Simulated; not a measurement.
# S vacancy in SiS2, part 2 of 4

Aim: make a S vacancy in a supercell of 48 atoms of SiS2, relax it, in the charges +2, +1, 0, -1, and find its formation energy, moment and surroundings.

DFT PBE, scalar-relativistic, plane waves, PAW.

### Step 4. The log goes on: S vacancy (site j), charge +0, atoms relaxed at the host's cell

Output, continued:

```text
  k-point 0: bands = ["-13.8898", "-13.7475", "-13.6754", "-13.6744", "-13.5769", "-13.4282", "-13.1158", "-13.1155", "-13.0313", "-12.8615", "-12.3621", "-12.3608", "-12.3318", "-12.1825", "-11.9534", "-11.8111", "-11.4540", "-11.4448", "-11.4414", "-11.4309", "-11.4297", "-11.4253", "-11.4134", "-11.4108", "-11.3795", "-11.3793", "-11.3716", "-11.3702", "-11.3668", "-11.3607", "-11.3523", "-7.0680", "-7.0407", "-6.8486", "-6.4996", "-6.4979", "-6.1779", "-6.0607", "-5.5807", "-5.5796", "-5.2872", "-5.2872", "-5.1211", "-5.1129", "-5.1128", "-4.9488", "-4.9268", "-4.0866", "-3.9169", "-3.9059", "-3.8966", "-3.8784", "-3.8765", "-3.8061", "-3.7871", "-3.7841", "-3.7698", "-3.6711", "-3.6661", "-3.6526", "-3.6399", "-3.5961", "-3.5782", "-3.5477", "-3.3684", "-3.1918", "-3.1859", "-3.1684", "-3.1330", "-3.0791", "-3.0191", "-2.9895", "-2.3075", "-2.1072", "-2.0212", "-2.0034", "-1.9173", "-1.9116", "-1.9000", "-1.8355", "-1.6965", "-1.5670", "-1.5515", "-1.5074", "-1.5049", "-1.4671", "-1.4521", "-1.4120", "-1.4091", "-1.3366", "-1.3356", "-1.2982", "-1.2569", "-1.2162", "-1.2110", "-1.1054", "-1.0742", "-0.8874", "-0.8673", "-0.8580", "-0.8392", "-0.8120", "-0.8112", "-0.7538", "-0.7454", "-0.6608", "-0.6438", "-0.6293", "-0.6292", "-0.6159", "-0.5823", "-0.5645", "-0.5591", "-0.5076", "-0.4505", "-0.4276", "-0.2661", "-0.2641", "-0.0288", "0.1329", "0.1372", "0.1525", "0.2255", "0.2790", "0.3266", "3.4376", "3.7290", "3.7324", "3.7728", "3.7824", "3.8049", "3.8150", "3.8514", "3.8693", "3.9770", "4.1946", "4.2797", "4.4092", "4.5719", "4.5847", "4.6195", "4.7213", "4.8391", "4.8955", "4.9181", "4.9829", "5.0794", "5.0870", "5.1439", "5.1659", "5.1751", "5.1792", "5.2178", "5.2448", "5.3204", "5.4102", "5.4281", "5.5115", "5.6868", "5.8604", "5.9284", "6.0937", "6.1105", "6.1338", "6.1718", "6.2216", "6.2362", "6.2826", "6.2875", "6.3208", "6.3328", "6.3401"]
  k-point 1: bands = ["-13.8787", "-13.7411", "-13.6854", "-13.6852", "-13.5841", "-13.4348", "-13.1073", "-13.1070", "-13.0249", "-12.8551", "-12.3664", "-12.3655", "-12.3356", "-12.1849", "-11.9522", "-11.8114", "-11.4580", "-11.4473", "-11.4374", "-11.4323", "-11.4224", "-11.4215", "-11.4163", "-11.4142", "-11.3855", "-11.3741", "-11.3711", "-11.3702", "-11.3639", "-11.3610", "-11.3553", "-7.0498", "-7.0409", "-6.8425", "-6.4936", "-6.4910", "-6.1751", "-6.0709", "-5.5943", "-5.5942", "-5.3199", "-5.3152", "-5.1597", "-5.1438", "-4.9983", "-4.9643", "-4.9453", "-4.0961", "-3.9949", "-3.9463", "-3.9445", "-3.8725", "-3.8584", "-3.8571", "-3.8330", "-3.7487", "-3.7472", "-3.6514", "-3.6341", "-3.5987", "-3.5943", "-3.5585", "-3.5288", "-3.5001", "-3.3505", "-3.1925", "-3.1491", "-3.0930", "-3.0758", "-3.0743", "-3.0324", "-2.9908", "-2.3282", "-2.1657", "-2.0720", "-2.0531", "-1.9512", "-1.9436", "-1.9362", "-1.8605", "-1.7122", "-1.5612", "-1.5527", "-1.5257", "-1.5198", "-1.4600", "-1.4499", "-1.4217", "-1.4179", "-1.3414", "-1.3390", "-1.3297", "-1.2257", "-1.2250", "-1.2073", "-1.0437", "-1.0347", "-1.0148", "-0.9708", "-0.9536", "-0.9397", "-0.8335", "-0.8047", "-0.7164", "-0.7077", "-0.6552", "-0.6321", "-0.5823", "-0.5671", "-0.5440", "-0.4967", "-0.4794", "-0.3809", "-0.3777", "-0.3707", "-0.3422", "-0.3383", "-0.3277", "-0.1018", "-0.0149", "0.0229", "0.0410", "0.2887", "0.2919", "0.4113", "3.3549", "3.5308", "3.6145", "3.7478", "3.7892", "3.8184", "3.8841", "3.9264", "4.0256", "4.1361", "4.3004", "4.3476", "4.4303", "4.6654", "4.6814", "4.7583", "4.7813", "4.8077", "4.9068", "4.9349", "5.0205", "5.0257", "5.0740", "5.0763", "5.0980", "5.1255", "5.1606", "5.2011", "5.2108", "5.2430", "5.3903", "5.4529", "5.5246", "5.5390", "5.6294", "5.8601", "5.9589", "5.9812", "6.0113", "6.0347", "6.0537", "6.1997", "6.2191", "6.4404", "6.4905", "6.5177", "6.5744"]
  k-point 2: bands = ["-13.8885", "-13.7491", "-13.6754", "-13.6744", "-13.5769", "-13.4282", "-13.1151", "-13.1145", "-13.0327", "-12.8621", "-12.3623", "-12.3610", "-12.3319", "-12.1825", "-11.9534", "-11.8110", "-11.4409", "-11.4374", "-11.4369", "-11.4259", "-11.4242", "-11.4235", "-11.4090", "-11.4088", "-11.3870", "-11.3858", "-11.3817", "-11.3740", "-11.3736", "-11.3661", "-11.3554", "-7.0588", "-7.0499", "-6.8480", "-6.4987", "-6.4969", "-6.1770", "-6.0606", "-5.5804", "-5.5800", "-5.2901", "-5.2838", "-5.1184", "-5.1168", "-5.0641", "-4.9935", "-4.9522", "-4.0475", "-3.9437", "-3.9054", "-3.9016", "-3.8989", "-3.8977", "-3.8326", "-3.8171", "-3.8077", "-3.7846", "-3.6293", "-3.6266", "-3.6258", "-3.6052", "-3.5869", "-3.5739", "-3.5430", "-3.3591", "-3.1501", "-3.1334", "-3.1224", "-3.1196", "-3.1102", "-3.0707", "-3.0341", "-2.3141", "-2.1147", "-1.9886", "-1.9830", "-1.9611", "-1.9358", "-1.9193", "-1.8752", "-1.7071", "-1.5495", "-1.5431", "-1.5084", "-1.5076", "-1.4560", "-1.4437", "-1.4119", "-1.3990", "-1.3563", "-1.3562", "-1.3086", "-1.2704", "-1.2323", "-1.1848", "-1.1328", "-0.9093", "-0.8818", "-0.8693", "-0.8526", "-0.8143", "-0.8085", "-0.7760", "-0.7592", "-0.7238", "-0.7139", "-0.7010", "-0.7003", "-0.6593", "-0.6534", "-0.6006", "-0.5614", "-0.5539", "-0.5066", "-0.4291", "-0.4118", "-0.2690", "-0.2689", "-0.0287", "0.1373", "0.1485", "0.1575", "0.2353", "0.2668", "0.3173", "3.4589", "3.7456", "3.7790", "3.7914", "3.8007", "3.8946", "3.9455", "3.9629", "3.9671", "3.9878", "4.0798", "4.2765", "4.2983", "4.4934", "4.4958", "4.7131", "4.8519", "4.9129", "4.9379", "4.9648", "4.9829", "5.0060", "5.0405", "5.0849", "5.0939", "5.1168", "5.1769", "5.1777", "5.2184", "5.2449", "5.4299", "5.4914", "5.5500", "5.6739", "5.8477", "5.9482", "6.0302", "6.0959", "6.0985", "6.1436", "6.2219", "6.2346", "6.2396", "6.2825", "6.2887", "6.3687", "6.4993"]
  k-point 5: bands = ["-13.8354", "-13.8294", "-13.7335", "-13.6242", "-13.4345", "-13.4344", "-13.3406", "-13.1722", "-12.7381", "-12.7377", "-12.6765", "-12.5136", "-12.0765", "-12.0713", "-12.0659", "-11.8363", "-11.4438", "-11.4383", "-11.4362", "-11.4310", "-11.4221", "-11.4217", "-11.4184", "-11.4151", "-11.3829", "-11.3805", "-11.3738", "-11.3697", "-11.3694", "-11.3686", "-11.3588", "-7.0889", "-6.8994", "-6.8937", "-6.6767", "-6.4941", "-6.0092", "-6.0079", "-5.6769", "-5.6354", "-5.3012", "-5.3009", "-5.1088", "-5.0956", "-5.0500", "-5.0202", "-4.9214", "-4.0375", "-4.0302", "-3.9287", "-3.9158", "-3.8627", "-3.8553", "-3.8500", "-3.8403", "-3.8030", "-3.7939", "-3.7436", "-3.6178", "-3.5500", "-3.5434", "-3.4603", "-3.4480", "-3.3779", "-3.3266", "-3.3234", "-3.3177", "-3.3065", "-3.2843", "-3.2418", "-2.6269", "-2.6085", "-2.5034", "-2.4893", "-2.0904", "-1.8898", "-1.8279", "-1.8212", "-1.8109", "-1.7655", "-1.7521", "-1.6917", "-1.6783", "-1.6634", "-1.4983", "-1.4904", "-1.4018", "-1.4001", "-1.3909", "-1.3876", "-1.2917", "-1.2831", "-1.2469", "-1.2199", "-1.1701", "-1.1236", "-1.0554", "-1.0151", "-0.9360", "-0.8791", "-0.8753", "-0.8388", "-0.7431", "-0.7343", "-0.6987", "-0.6833", "-0.6571", "-0.6383", "-0.6236", "-0.5603", "-0.5235", "-0.4765", "-0.4431", "-0.4335", "-0.4089", "-0.4037", "-0.2629", "-0.1841", "-0.1758", "-0.1467", "0.1298", "0.2338", "0.2760", "0.2902", "0.3136", "3.4083", "3.6356", "3.6906", "3.7446", "3.7877", "3.8789", "3.9376", "3.9427", "4.0150", "4.0965", "4.1366", "4.1710", "4.1882", "4.4800", "4.8146", "4.8181", "4.8594", "4.8908", "4.8925", "4.9112", "4.9771", "5.0239", "5.0973", "5.1392", "5.1530", "5.1638", "5.1694", "5.1785", "5.1851", "5.2203", "5.4479", "5.5049", "5.5937", "5.7549", "5.8155", "5.8781", "5.9220", "6.0090", "6.1052", "6.1189", "6.1516", "6.1801", "6.2228", "6.3053", "6.3242", "6.3792", "6.4188"]
--- Relaxed structure (7 steps of the walk, 7 accepted, 0 SCFs on fresh bases) ---
  F+E_penalty+E_count = -38167.29571359 eV   max|allowed force component| = 1.600e-2 eV/Å
  atoms:
    - { symbol: Si, position: [0.8071741642486462, 0.5039585276895266, 0.37497959704678] }
    - { symbol: Si, position: [0.9492394416300075, -0.004717657224072448, 0.11470983784402805] }
    - { symbol: Si, position: [0.3142288240770247, 0.49886574514862136, 0.37489281964789484] }
    - { symbol: Si, position: [0.43365611567784135, -0.0031245860790837586, 0.14212380626771887] }
    - { symbol: Si, position: [0.06361306017106, 0.4991881264535181, 0.8750858794514337] }
    - { symbol: Si, position: [0.5613013673359087, 0.5010332880609045, 0.8749469034322199] }
    - { symbol: Si, position: [0.6932181525480109, -0.006231339952757716, 0.6284934374074858] }
    - { symbol: Si, position: [0.1748108878913731, 0.01712893141259751, 0.6035512064329049] }
    - { symbol: Si, position: [0.6821537612954266, 0.5039585276895266, 0.62502040295322] }
    - { symbol: Si, position: [0.8217115899554966, -0.006231339952757716, 0.3715065625925143] }
    - { symbol: Si, position: [0.18912164372491952, 0.49886574514862136, 0.6251071803521052] }
    - { symbol: Si, position: [0.27836209432427805, 0.01712893141259751, 0.3964487935670951] }
    - { symbol: Si, position: [0.9362482707681287, 0.5010332880609045, 0.12505309656778005] }
    - { symbol: Si, position: [0.43869893962249373, 0.4991881264535181, 0.12491412054856645] }
    - { symbol: Si, position: [0.5639492794740356, -0.004717657224072448, 0.8852901621559719] }
    - { symbol: Si, position: [0.07577992194556016, -0.0031245860790837586, 0.8578761937322812] }
    - { symbol: S, position: [0.5192138319149493, 0.3947996986453314, 0.24963345384881863] }
    - { symbol: S, position: [0.8985146292691191, 0.8907966718529038, 0.5] }
    - { symbol: S, position: [0.013116101380154677, 0.3983222065760328, 0.25233209635142984] }
    - { symbol: S, position: [0.6394145424238519, 0.8934363647732727, 0.015168490039249995] }
    - { symbol: S, position: [0.1545830324631018, 0.8934363647732727, 0.9848315099607501] }
    - { symbol: S, position: [0.2688472857637679, 0.3947996986453314, 0.7503665461511816] }
    - { symbol: S, position: [0.7654481977315843, 0.3983222065760328, 0.7476679036485705] }
    - { symbol: S, position: [0.4779867287584377, 0.6067916519033313, 0.7523348077226703] }
    - { symbol: S, position: [0.6160196614138566, 0.09602084669939846, 0.5] }
    - { symbol: S, position: [0.9839589625254157, 0.6032074352766872, 0.7497385063364151] }
    - { symbol: S, position: [0.06664463234981344, 0.13361248533400333, 0.5] }
    - { symbol: S, position: [0.7303215364811082, 0.6067916519033313, 0.24766519227732975] }
    - { symbol: S, position: [0.2336974688618303, 0.6032074352766872, 0.25026149366358497] }
    - { symbol: S, position: [0.3584301033611833, 0.09902901206531094, 0.012132008786481987] }
    - { symbol: S, position: [0.8705621121476652, 0.09902901206531094, -0.012132008786481987] }
    - { symbol: S, position: [0.17529802939511951, 0.10205999902915819, 0.7293195819644545] }
    - { symbol: S, position: [0.2909800897061162, 0.6023742559143752, 0.5] }
    - { symbol: S, position: [0.6673918178204972, 0.09721926013363807, 0.7563436059289751] }
    - { symbol: S, position: [0.7822601565823057, 0.6087848239227202, 0.5] }
    - { symbol: S, position: [0.4046176113595739, 0.10205999902915819, 0.27068041803554566] }
    - { symbol: S, position: [0.9237354237494723, 0.09721926013363807, 0.2436563940710251] }
    - { symbol: S, position: [0.03981610106782467, 0.6032679276384003, -3.553388805441846e-5] }
    - { symbol: S, position: [0.5397805671797702, 0.6032679276384003, 3.553388805441849e-5] }
    - { symbol: S, position: [0.703051548782019, 0.4022050235535476, 0.5] }
    - { symbol: S, position: [0.8479352306240896, 0.8912407587794656, 0.24261776799111848] }
    - { symbol: S, position: [0.2126826107169909, 0.39519045047870155, 0.5] }
    - { symbol: S, position: [0.3278584832228221, 0.8961100325360807, 0.27029223274074127] }
    - { symbol: S, position: [0.9615334195421613, 0.39590818425621227, 8.782269425771309e-5] }
    - { symbol: S, position: [0.4616212422364189, 0.39590818425621227, -8.782269425771305e-5] }
    - { symbol: S, position: [0.5905529986152085, 0.8912407587794656, 0.7573822320088817] }
    - { symbol: S, position: [0.0981507159635634, 0.8961100325360807, 0.7297077672592587] }
```

Run time: 5.2 min. Hardware: 4 threads of an x86-64 CPU, shared host; peak memory 4.6 GiB.

The steps of the relaxation:

```csv
step,energy from step 1 (eV/cell),largest force component (eV/Å)
1,0.0000,1.9081
2,-0.5726,0.4920
3,-0.7371,0.6301
4,-0.8217,0.1367
5,-0.8252,0.1466
6,-0.8269,0.0160
7,-0.8269,0.0160
```

Step 1 is the start. Step 7 solves the same geometry again.

The atom that moved most is S27, by 0.47 Å.

[end of part 2 of 4]
